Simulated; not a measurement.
# Bh⁺ in [Rn] 5f14 6d4 7s2: an all-electron calculation

Aim: the levels, the sizes of the orbitals and the parts of the energy of the bohrium ion Bh+.

The numbers are computed with a radial shooting solver on a logarithmic mesh, Libxc functionals (scalar-relativistic Kohn-Sham, OLYP, spin-polarised, spherical densities, finite nucleus; open shells are filled with parallel spins first), except any that are marked as measured or tabulated.

**1. The system**

| Quantity | Value |
| --- | --- |
| element | bohrium (Z = 107) |
| charge | +1 |
| electrons | 106 |
| configuration | [Rn] 5f14 6d4 7s2 |
| nuclear rms radius | 5.9733 fm |

The outer shells:

Bh⁺
```
[Rn] core
5f [↑↓][↑↓][↑↓][↑↓][↑↓][↑↓][↑↓]
6d [↑ ][↑ ][↑ ][↑ ][  ]
7s [↑↓]
```

In the logs a row gives level, spin channel, occupation and eigenvalue; Etot, Ekin, Encl (electron-nucleus), Eh (Hartree) and Exc are energies, all in hartree; err is the last residual, it the number of iterations.

**2. The run**

Input:

```text
Z 107
configuration [Rn] 5f14 6d4 7s2
relativity scalar-relativistic
functional optx,lyp
spin polarised
nucleus finite rms 5.9733 fm
c 137.035999084
```

Started as:

```console
$ python run_ks.py task.json out
```

This one command runs every case of the session in turn.

The program printed:

```text
1s      1   1.0000       -6241.95782621
2s      1   1.0000       -1243.42980109
2p      1   3.0000        -963.99942899
3s      1   1.0000        -329.07670105
3p      1   3.0000        -253.94988003
3d      1   5.0000        -203.76474436
4s      1   1.0000         -91.57985032
4p      1   3.0000         -67.20533646
4d      1   5.0000         -48.08056374
4f      1   7.0000         -29.63526122
5s      1   1.0000         -22.72380087
5p      1   3.0000         -14.72311639
5d      1   5.0000          -7.92636114
5f      1   7.0000          -1.69943942
6s      1   1.0000          -3.95583261
6p      1   3.0000          -1.98492401
6d      1   4.0000          -0.51079763
7s      1   1.0000          -0.56975664
1s      2   1.0000       -6241.95796750
2s      2   1.0000       -1243.42598587
2p      2   3.0000        -963.99597370
3s      2   1.0000        -329.07528518
3p      2   3.0000        -253.94843341
3d      2   5.0000        -203.76208777
4s      2   1.0000         -91.57687198
4p      2   3.0000         -67.20253631
4d      2   5.0000         -48.07720082
4f      2   7.0000         -29.63209222
5s      2   1.0000         -22.71664119
5p      2   3.0000         -14.71743007
5d      2   5.0000          -7.92145388
5f      2   7.0000          -1.68451527
6s      2   1.0000          -3.92457535
6p      2   3.0000          -1.91471850
6d      2   0.0000          -0.40959560
7s      2   1.0000          -0.48870454
Etot -41491.93477041389
Ekin 52913.53178158666
Encl -108747.49175069726
Eh 14979.806596133194
Exc -637.7813974364881
err 2.632467339107945e-09
it 16
```

Residual by iteration: 2.2e+01, 1.2e+01, 2.0e+00, 1.7e-01, 1.8e-01, 5.3e-03, 4.9e-04, 7.1e-04, 2.0e-04, 4.8e-05, 8.2e-06, 7.5e-07, 7.9e-08, 3.6e-08, 2.6e-09, 2.6e-09.

**3. Shells**

Radial moments (bohr):

| level | occupation | energy (eV) | <r> | outermost maximum (interpolated) | 90 % within | nodes |
| --- | --- | --- | --- | --- | --- | --- |
| 1s down | 1 | -169852 | 0.01069 | 0.00594 | 0.0202 | 0 |
| 1s up | 1 | -169852 | 0.01069 | 0.00594 | 0.0202 | 0 |
| 2s up | 1 | -33835 | 0.04483 | 0.0375 | 0.0707 | 1 |
| 2s down | 1 | -33835 | 0.04483 | 0.0375 | 0.0707 | 1 |
| 2p up | 3 | -26232 | 0.04412 | 0.0339 | 0.0725 | 0 |
| 2p down | 3 | -26232 | 0.04412 | 0.0339 | 0.0725 | 0 |
| 3s up | 1 | -8954.6 | 0.1165 | 0.108 | 0.172 | 2 |
| 3s down | 1 | -8954.6 | 0.1165 | 0.108 | 0.172 | 2 |
| 3p up | 3 | -6910.3 | 0.1247 | 0.115 | 0.187 | 1 |
| 3p down | 3 | -6910.3 | 0.1247 | 0.115 | 0.187 | 1 |
| 3d up | 5 | -5544.7 | 0.1146 | 0.0946 | 0.177 | 0 |
| 3d down | 5 | -5544.6 | 0.1146 | 0.0946 | 0.177 | 0 |
| 4s up | 1 | -2492.0 | 0.2489 | 0.239 | 0.356 | 3 |
| 4s down | 1 | -2491.9 | 0.2489 | 0.239 | 0.356 | 3 |
| 4p up | 3 | -1828.8 | 0.2757 | 0.263 | 0.397 | 2 |
| 4p down | 3 | -1828.7 | 0.2757 | 0.263 | 0.397 | 2 |
| 4d up | 5 | -1308.3 | 0.2845 | 0.266 | 0.419 | 1 |
| 4d down | 5 | -1308.2 | 0.2845 | 0.266 | 0.419 | 1 |
| 4f up | 7 | -806.42 | 0.2717 | 0.225 | 0.414 | 0 |
| 4f down | 7 | -806.33 | 0.2717 | 0.225 | 0.414 | 0 |
| 5s up | 1 | -618.35 | 0.4962 | 0.479 | 0.698 | 4 |
| 5s down | 1 | -618.15 | 0.4962 | 0.479 | 0.698 | 4 |
| 5p up | 3 | -400.64 | 0.5692 | 0.543 | 0.807 | 3 |
| 5p down | 3 | -400.48 | 0.5693 | 0.543 | 0.807 | 3 |
| 5d up | 5 | -215.69 | 0.6485 | 0.600 | 0.937 | 2 |
| 5d down | 5 | -215.55 | 0.6483 | 0.600 | 0.937 | 2 |
| 6s up | 1 | -107.64 | 1.053 | 0.975 | 1.49 | 5 |
| 6s down | 1 | -106.79 | 1.046 | 0.973 | 1.48 | 5 |
| 6p up | 3 | -54.013 | 1.329 | 1.19 | 1.91 | 4 |
| 6p down | 3 | -52.102 | 1.314 | 1.18 | 1.88 | 4 |
| 5f up | 7 | -46.244 | 0.8304 | 0.685 | 1.28 | 1 |
| 5f down | 7 | -45.838 | 0.8239 | 0.685 | 1.26 | 1 |
| 7s up | 1 | -15.504 | 2.637 | 2.32 | 3.81 | 6 |
| 6d up | 4 | -13.900 | 2.012 | 1.63 | 3.04 | 3 |
| 7s down | 1 | -13.298 | 2.795 | 2.40 | 4.09 | 6 |
| 6d down | 0 | -11.146 | 2.087 | 1.61 | 3.24 | 3 |

Radial density 4πr²ρ:

| r (bohr) | 4πr²ρ (e/bohr) |
| --- | --- |
| 0.000469 | 21.85 |
| 0.000752 | 37.78 |
| 0.00120 | 61.87 |
| 0.00192 | 95.71 |
| 0.00308 | 134.1 |
| 0.00493 | 161.5 |
| 0.00784 | 159.3 |
| 0.0126 | 140.2 |
| 0.0202 | 167.6 |
| 0.0321 | 220.3 |
| 0.0514 | 182.4 |
| 0.0824 | 206.9 |
| 0.132 | 173.3 |
| 0.210 | 164.0 |
| 0.337 | 94.65 |
| 0.540 | 65.87 |
| 0.859 | 35.66 |
| 1.38 | 13.02 |
| 2.21 | 3.706 |
| 3.54 | 0.7397 |
| 5.63 | 0.03720 |

Electron localisation function: r (bohr), ELF and a bar.

```
 0.000469  1.00 ##############################
 0.000752  1.00 ##############################
  0.00120  1.00 ##############################
  0.00192  1.00 ##############################
  0.00308  1.00 ##############################
  0.00493  0.98 #############################
  0.00784  0.84 #########################
   0.0126  0.39 ############
   0.0202  0.48 ##############
   0.0321  0.75 #######################
   0.0514  0.42 #############
   0.0824  0.59 ##################
    0.132  0.49 ###############
    0.210  0.59 ##################
    0.337  0.44 #############
    0.540  0.62 ##################
    0.859  0.48 ##############
     1.38  0.50 ###############
     2.21  0.41 ############
     3.54  0.39 ############
     5.63  0.05 ##
```

Slater integrals of the outer shells (eV):

| integral | shells | value |
| --- | --- | --- |
| F0 | 6d, 6d | 12.250 |
| F2 | 6d, 6d | 6.477 |
| F4 | 6d, 6d | 4.304 |
| F0 | 6d, 7s | 10.329 |
| G2 | 6d, 7s | 3.887 |
| F0 | 6d, 5f | 15.432 |
| F2 | 6d, 5f | 4.448 |
| F4 | 6d, 5f | 2.198 |
| G1 | 6d, 5f | 1.726 |
| G3 | 6d, 5f | 1.457 |

X-ray form factor f at sin θ/λ (1/Å): 0.05: 104.72, 0.15: 96.73, 0.25: 86.75, 0.4: 73.21, 0.6: 59.20, 1: 42.24, 1.5: 30.79.

**4. Summary of results**

| quantity | value |
| --- | --- |
| total energy | -41491.9348 hartree |
| exchange-correlation share of it | 1.54 % |
| −T/E | 1.2753 |
| highest occupied level | 7s down, -13.298 eV |
| most extended occupied level | 7s down, <r> = 2.80 bohr |
| radius at density 0.001 e/bohr³ | 4.36 bohr |
| maxima of the radial density | 5 |
| ionisation energy, NIST | 17.5 (semi-emp.) eV |

**Reading.** 7 principal shells are occupied and 5 maxima appear in the radial density; where shells overlap, one shows as a shoulder or not at all. Relativity lifts −T/E to 1.275. Minus the highest eigenvalue, 13.298 eV, is 76 % of the tabulated ionisation energy (17.5 eV); the potential of a semilocal functional falls off too fast, so its top eigenvalue is too shallow. Open shells are spherical and high-spin; term and fine-structure splittings are not resolved. Spin-orbit splitting is averaged out at the scalar-relativistic level.

The run behind this took 0.49 s of wall time on one thread (processor not recorded).
